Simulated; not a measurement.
# GaHO (triplet): wB97M-V, B2PLYP over vertical spin and charge gaps, def2-QZVPP

How well do these functionals follow the top wave-function level for GaHO (triplet) over vertical spin and charge gaps?

The runs use an electronic-structure code, Gaussian basis; def2-QZVPP, all electrons in the functionals, frozen cores in the correlation of double hybrids and RPA.

Plan: wB97M-V, B2PLYP, at charge 0, triplet; charge 0, singlet; charge 0, quintet; charge 1, doublet; charge 1, quartet.

10 further runs of the same task are left out: 10 set aside as unsound or not needed.

### 1 The geometry

The geometry is a PBE0/def2-TZVP stationary point (not a proven minimum). No spin-orbit coupling is included. The filled d shell of Ga may be among the frozen orbitals whatever the setting's name suggests; the logs give the count.

3 atoms, charge 0, spin multiplicity 3.

Atoms are counted from 1 here; the program's logs count them from 0.

Bond lengths: O1–Ga2 1.837 Å, Ga2–H3 1.606 Å. Angles: O1–Ga2–H3 111.2°.

No dispersion term is added; wB97M-V holds VV10 nonlocal correlation.

The geometry shown and the zero of energy belong to the point charge 0, triplet. The yardstick, RCCSD(T), and other wave-function levels (R restricted, U unrestricted, valence and pair active spaces) come from earlier runs.

### 2 wB97M-V, charge 0, triplet

Input file in.yaml:

```yaml
crystal:
  periodic: [false, false, false]
  atoms:
    - {symbol: O, position_ang: [0.000000, 0.086163, 1.502239]}
    - {symbol: Ga, position_ang: [0.000000, -0.040211, -0.330094]}
    - {symbol: H, position_ang: [0.000000, 1.413842, -1.011723]}
basis:
  gaussian: {orbitals: "def2-QZVPP.json"}
magnetization: {spin_polarized: true, initial_magnetization: 2}
hamiltonian: {xc: {name: wB97M-V}}
output: {orbitals: {seedname: orbitals}}
```

Launch:

```sh
$ dft run in.yaml --threads 2 --pin off --events-out ev --progress --plain --max-ram 23808MiB --backend cuda --devices 0, --max-vram 18GiB
```

Output:

```text
Functional definition: wB97M-V
  name "wB97M-V"
  cite "Mardirossian & Head-Gordon, J. Chem. Phys. 144, 214110 (2016) doi:10.1063/1.4952647"
  cite "Becke, J. Chem. Phys. 107, 8554 (1997) doi:10.1063/1.475007"
  cite "Vydrov & Van Voorhis, J. Chem. Phys. 133, 244103 (2010) doi:10.1063/1.3521275"
  # Of w^i u^j: cxij and so on, Table III.
  parameter omega = 0.3/bohr
  parameter cx = 0.15
  parameter cx01 = 1.007
  parameter cx10 = 0.259
  parameter css00 = 0.443
  parameter css04 = -1.437
  parameter css10 = -4.535
  parameter css20 = -3.390
  parameter css43 = 4.278
  parameter cos00 = 1.000
  parameter cos10 = 1.358
  parameter cos20 = 2.924
  parameter cos21 = -8.812
  parameter cos60 = -1.390
  parameter cos61 = 9.142
  parameter b = 6.0
  parameter c = 0.01
  gx(w, u) = 1 - cx + cx01*u + cx10*w
  gss(w, u) = css00 + css04*u^4 + css10*w + css20*w^2 + css43*w^4*u^3
  gos(w, u) = cos00 + cos10*w + (cos20 + cos21*u)*w^2 + (cos60 + cos61*u)*w^6
  exchange = spin_sum(e_x_unif_sr(omega)*gx(b97_w, b97_u_x)) + cx*exact_x_sr(omega) + exact_x_lr(omega)
  correlation = spin_sum(e_c_pw_mod_same_spin*gss(b97_w, b97_u_same))
      + integral(e_c_pw_mod_opposite_spin*gos(b97_w_opposite, b97_u_opposite)) + vv10(b, c)
815 factors; their error is unknown
146 factors; integrals over basis functions are off by at most 4.3e-5 eV
mean field evaluation 1: about -54431.6598 eV, gradient 3.4e1 eV
mean field evaluation 2: about -54420.8594 eV, gradient 6.4e1 eV
mean field evaluation 4: about -54436.5119 eV, gradient 2.7e0 eV
mean field evaluation 8: about -54436.7873 eV, gradient 5.5e-1 eV
mean field evaluation 16: about -54436.9226 eV, gradient 6.4e-3 eV
mean field evaluation 32: about -54436.9226 eV, gradient 6.0e-6 eV
mean field -54436.92257081 eV, -2000.5200058058 hartree, gradient 6.0e-6 eV, S^2 2.009262; 3 other end points of the search recorded, 0 dependent functions left out
reference -54436.92261697 eV, -2000.5200075024 hartree; 21, 19 occupied and 155, 157 virtual orbitals, 815 factors
Total energy: -54436.92261697 eV, -2000.5200075024 hartree
```

Run time: 3.5 s. Hardware: 1 × H100 (card shared with other runs) with 2 threads of AMD EPYC 7R13, shared host; peak host memory 0.92 GiB.

From the report: ⟨S²⟩ of the determinant 2.009 (pure triplet: 2.00).

### 3 wB97M-V, charge 0, singlet

in.yaml: that of step 2 with these lines changed.

```diff
@@ -8,3 +8,3 @@
   gaussian: {orbitals: "def2-QZVPP.json"}
-magnetization: {spin_polarized: true, initial_magnetization: 2}
+magnetization: {spin_polarized: true, initial_magnetization: 0}
 hamiltonian: {xc: {name: wB97M-V}}
```

The command is unchanged.

Output:

```text
Functional definition: wB97M-V
  name "wB97M-V"
  cite "Mardirossian & Head-Gordon, J. Chem. Phys. 144, 214110 (2016) doi:10.1063/1.4952647"
  cite "Becke, J. Chem. Phys. 107, 8554 (1997) doi:10.1063/1.475007"
  cite "Vydrov & Van Voorhis, J. Chem. Phys. 133, 244103 (2010) doi:10.1063/1.3521275"
  # Of w^i u^j: cxij and so on, Table III.
  parameter omega = 0.3/bohr
  parameter cx = 0.15
  parameter cx01 = 1.007
  parameter cx10 = 0.259
  parameter css00 = 0.443
  parameter css04 = -1.437
  parameter css10 = -4.535
  parameter css20 = -3.390
  parameter css43 = 4.278
  parameter cos00 = 1.000
  parameter cos10 = 1.358
  parameter cos20 = 2.924
  parameter cos21 = -8.812
  parameter cos60 = -1.390
  parameter cos61 = 9.142
  parameter b = 6.0
  parameter c = 0.01
  gx(w, u) = 1 - cx + cx01*u + cx10*w
  gss(w, u) = css00 + css04*u^4 + css10*w + css20*w^2 + css43*w^4*u^3
  gos(w, u) = cos00 + cos10*w + (cos20 + cos21*u)*w^2 + (cos60 + cos61*u)*w^6
  exchange = spin_sum(e_x_unif_sr(omega)*gx(b97_w, b97_u_x)) + cx*exact_x_sr(omega) + exact_x_lr(omega)
  correlation = spin_sum(e_c_pw_mod_same_spin*gss(b97_w, b97_u_same))
      + integral(e_c_pw_mod_opposite_spin*gos(b97_w_opposite, b97_u_opposite)) + vv10(b, c)
815 factors; their error is unknown
146 factors; integrals over basis functions are off by at most 4.3e-5 eV
mean field evaluation 1: about -54424.7320 eV, gradient 5.4e1 eV
mean field evaluation 2: about -54291.7283 eV, gradient 1.4e2 eV
mean field evaluation 4: about -54436.9887 eV, gradient 8.9e0 eV
mean field evaluation 8: about -54437.1462 eV, gradient 7.1e-1 eV
mean field evaluation 16: about -54437.2400 eV, gradient 7.7e-4 eV
mean field evaluation 32: about -54437.3886 eV, gradient 1.1e-5 eV
mean field evaluation 64: about -54436.5458 eV, gradient 7.1e0 eV
mean field -54437.38862486 eV, -2000.5371329765 hartree, gradient 1.1e-5 eV, S^2 0.575520; 6 other end points of the search recorded, 0 dependent functions left out
reference -54437.38867281 eV, -2000.5371347385 hartree; 20, 20 occupied and 156, 156 virtual orbitals, 815 factors
Total energy: -54437.38867281 eV, -2000.5371347385 hartree
```

It took 4.7 s on 1 × H100 (card shared with other runs) with 2 threads of AMD EPYC 7R13, shared host; peak host memory 0.92 GiB.

From the report: ⟨S²⟩ of the determinant 0.576 (pure singlet: 0.00). The determinant is far from a pure spin state, so its energy mixes those of several spin states (harmless only where they are near-degenerate, as at dissociation).

From charge 0, triplet: -0.466 eV.

### 4 wB97M-V, charge 0, quintet

in.yaml: that of step 3 with these lines changed.

```diff
@@ -8,3 +8,3 @@
   gaussian: {orbitals: "def2-QZVPP.json"}
-magnetization: {spin_polarized: true, initial_magnetization: 0}
+magnetization: {spin_polarized: true, initial_magnetization: 4}
 hamiltonian: {xc: {name: wB97M-V}}
```

The command is unchanged.

Output:

```text
Functional definition: wB97M-V
  name "wB97M-V"
  cite "Mardirossian & Head-Gordon, J. Chem. Phys. 144, 214110 (2016) doi:10.1063/1.4952647"
  cite "Becke, J. Chem. Phys. 107, 8554 (1997) doi:10.1063/1.475007"
  cite "Vydrov & Van Voorhis, J. Chem. Phys. 133, 244103 (2010) doi:10.1063/1.3521275"
  # Of w^i u^j: cxij and so on, Table III.
  parameter omega = 0.3/bohr
  parameter cx = 0.15
  parameter cx01 = 1.007
  parameter cx10 = 0.259
  parameter css00 = 0.443
  parameter css04 = -1.437
  parameter css10 = -4.535
  parameter css20 = -3.390
  parameter css43 = 4.278
  parameter cos00 = 1.000
  parameter cos10 = 1.358
  parameter cos20 = 2.924
  parameter cos21 = -8.812
  parameter cos60 = -1.390
  parameter cos61 = 9.142
  parameter b = 6.0
  parameter c = 0.01
  gx(w, u) = 1 - cx + cx01*u + cx10*w
  gss(w, u) = css00 + css04*u^4 + css10*w + css20*w^2 + css43*w^4*u^3
  gos(w, u) = cos00 + cos10*w + (cos20 + cos21*u)*w^2 + (cos60 + cos61*u)*w^6
  exchange = spin_sum(e_x_unif_sr(omega)*gx(b97_w, b97_u_x)) + cx*exact_x_sr(omega) + exact_x_lr(omega)
  correlation = spin_sum(e_c_pw_mod_same_spin*gss(b97_w, b97_u_same))
      + integral(e_c_pw_mod_opposite_spin*gos(b97_w_opposite, b97_u_opposite)) + vv10(b, c)
815 factors; their error is unknown
146 factors; integrals over basis functions are off by at most 4.3e-5 eV
mean field evaluation 1: about -54430.7334 eV, gradient 1.3e1 eV
mean field evaluation 2: about -54431.1990 eV, gradient 1.3e1 eV
mean field evaluation 4: about -54431.5546 eV, gradient 9.4e-1 eV
mean field evaluation 8: about -54431.5711 eV, gradient 1.6e-1 eV
mean field evaluation 16: about -54431.6640 eV, gradient 1.8e-2 eV
mean field evaluation 32: about -54431.6640 eV, gradient 1.9e-5 eV
mean field -54431.66397854 eV, -2000.3267561043 hartree, gradient 1.9e-5 eV, S^2 6.018995; 3 other end points of the search recorded, 0 dependent functions left out
reference -54431.66402187 eV, -2000.3267576966 hartree; 22, 18 occupied and 154, 158 virtual orbitals, 815 factors
Total energy: -54431.66402187 eV, -2000.3267576966 hartree
```

It took 3.3 s on 1 × H100 (card shared with other runs) with 2 threads of AMD EPYC 7R13, shared host; peak host memory 0.92 GiB.

From the report: ⟨S²⟩ of the determinant 6.019 (pure quintet: 6.00).

From charge 0, triplet: +5.259 eV.

### 5 wB97M-V, charge 1, doublet

in.yaml: that of step 4 with these lines changed.

```diff
@@ -8,3 +8,4 @@
   gaussian: {orbitals: "def2-QZVPP.json"}
-magnetization: {spin_polarized: true, initial_magnetization: 4}
+total_charge: 1
+magnetization: {spin_polarized: true, initial_magnetization: 1}
 hamiltonian: {xc: {name: wB97M-V}}
```

The command is unchanged.

Output:

```text
Functional definition: wB97M-V
  name "wB97M-V"
  cite "Mardirossian & Head-Gordon, J. Chem. Phys. 144, 214110 (2016) doi:10.1063/1.4952647"
  cite "Becke, J. Chem. Phys. 107, 8554 (1997) doi:10.1063/1.475007"
  cite "Vydrov & Van Voorhis, J. Chem. Phys. 133, 244103 (2010) doi:10.1063/1.3521275"
  # Of w^i u^j: cxij and so on, Table III.
  parameter omega = 0.3/bohr
  parameter cx = 0.15
  parameter cx01 = 1.007
  parameter cx10 = 0.259
  parameter css00 = 0.443
  parameter css04 = -1.437
  parameter css10 = -4.535
  parameter css20 = -3.390
  parameter css43 = 4.278
  parameter cos00 = 1.000
  parameter cos10 = 1.358
  parameter cos20 = 2.924
  parameter cos21 = -8.812
  parameter cos60 = -1.390
  parameter cos61 = 9.142
  parameter b = 6.0
  parameter c = 0.01
  gx(w, u) = 1 - cx + cx01*u + cx10*w
  gss(w, u) = css00 + css04*u^4 + css10*w + css20*w^2 + css43*w^4*u^3
  gos(w, u) = cos00 + cos10*w + (cos20 + cos21*u)*w^2 + (cos60 + cos61*u)*w^6
  exchange = spin_sum(e_x_unif_sr(omega)*gx(b97_w, b97_u_x)) + cx*exact_x_sr(omega) + exact_x_lr(omega)
  correlation = spin_sum(e_c_pw_mod_same_spin*gss(b97_w, b97_u_same))
      + integral(e_c_pw_mod_opposite_spin*gos(b97_w_opposite, b97_u_opposite)) + vv10(b, c)
815 factors; their error is unknown
146 factors; integrals over basis functions are off by at most 4.3e-5 eV
mean field evaluation 1: about -54392.7696 eV, gradient 8.9e1 eV
mean field evaluation 2: about -54178.2343 eV, gradient 1.6e2 eV
mean field evaluation 4: about -54426.0073 eV, gradient 8.3e0 eV
mean field evaluation 8: about -54427.6836 eV, gradient 1.8e0 eV
mean field evaluation 16: about -54428.0197 eV, gradient 2.4e-2 eV
mean field evaluation 32: about -54428.1084 eV, gradient 4.4e-5 eV
mean field -54428.10835995 eV, -2000.1960895313 hartree, gradient 8.9e-6 eV, S^2 0.767591; 1 other end points of the search recorded, 0 dependent functions left out
reference -54428.10840334 eV, -2000.1960911258 hartree; 20, 19 occupied and 156, 157 virtual orbitals, 815 factors
Total energy: -54428.10840334 eV, -2000.1960911258 hartree
```

Wall time 3.6 s (1 × H100 (card shared with other runs) with 2 threads of AMD EPYC 7R13, shared host); peak host memory 0.92 GiB.

From the report: ⟨S²⟩ of the determinant 0.768 (pure doublet: 0.75).

From charge 0, triplet: +8.814 eV.

### 6 wB97M-V, charge 1, quartet

in.yaml: that of step 5 with these lines changed.

```diff
@@ -9,3 +9,3 @@
 total_charge: 1
-magnetization: {spin_polarized: true, initial_magnetization: 1}
+magnetization: {spin_polarized: true, initial_magnetization: 3}
 hamiltonian: {xc: {name: wB97M-V}}
```

Launched as before.

Output:

```text
Functional definition: wB97M-V
  name "wB97M-V"
  cite "Mardirossian & Head-Gordon, J. Chem. Phys. 144, 214110 (2016) doi:10.1063/1.4952647"
  cite "Becke, J. Chem. Phys. 107, 8554 (1997) doi:10.1063/1.475007"
  cite "Vydrov & Van Voorhis, J. Chem. Phys. 133, 244103 (2010) doi:10.1063/1.3521275"
  # Of w^i u^j: cxij and so on, Table III.
  parameter omega = 0.3/bohr
  parameter cx = 0.15
  parameter cx01 = 1.007
  parameter cx10 = 0.259
  parameter css00 = 0.443
  parameter css04 = -1.437
  parameter css10 = -4.535
  parameter css20 = -3.390
  parameter css43 = 4.278
  parameter cos00 = 1.000
  parameter cos10 = 1.358
  parameter cos20 = 2.924
  parameter cos21 = -8.812
  parameter cos60 = -1.390
  parameter cos61 = 9.142
  parameter b = 6.0
  parameter c = 0.01
  gx(w, u) = 1 - cx + cx01*u + cx10*w
  gss(w, u) = css00 + css04*u^4 + css10*w + css20*w^2 + css43*w^4*u^3
  gos(w, u) = cos00 + cos10*w + (cos20 + cos21*u)*w^2 + (cos60 + cos61*u)*w^6
  exchange = spin_sum(e_x_unif_sr(omega)*gx(b97_w, b97_u_x)) + cx*exact_x_sr(omega) + exact_x_lr(omega)
  correlation = spin_sum(e_c_pw_mod_same_spin*gss(b97_w, b97_u_same))
      + integral(e_c_pw_mod_opposite_spin*gos(b97_w_opposite, b97_u_opposite)) + vv10(b, c)
815 factors; their error is unknown
146 factors; integrals over basis functions are off by at most 4.3e-5 eV
mean field evaluation 1: about -54413.5275 eV, gradient 5.5e1 eV
mean field evaluation 2: about -54374.7793 eV, gradient 1.0e2 eV
mean field evaluation 4: about -54425.1576 eV, gradient 4.9e0 eV
mean field evaluation 8: about -54425.4725 eV, gradient 6.0e-1 eV
mean field evaluation 16: about -54425.5850 eV, gradient 1.8e-1 eV
mean field evaluation 32: about -54425.6744 eV, gradient 1.3e-5 eV
mean field -54425.67443854 eV, -2000.1066445691 hartree, gradient 1.3e-5 eV, S^2 3.767653; 3 other end points of the search recorded, 0 dependent functions left out
reference -54425.67448352 eV, -2000.1066462223 hartree; 21, 18 occupied and 155, 158 virtual orbitals, 815 factors
Total energy: -54425.67448352 eV, -2000.1066462223 hartree
```

Run time: 5 s. Hardware: 1 × H100 (card shared with other runs) with 2 threads of AMD EPYC 7R13, shared host; peak host memory 0.91 GiB.

From the report: ⟨S²⟩ of the determinant 3.768 (pure quartet: 3.75).

From charge 0, triplet: +11.248 eV.

[end of part 1 of 2]
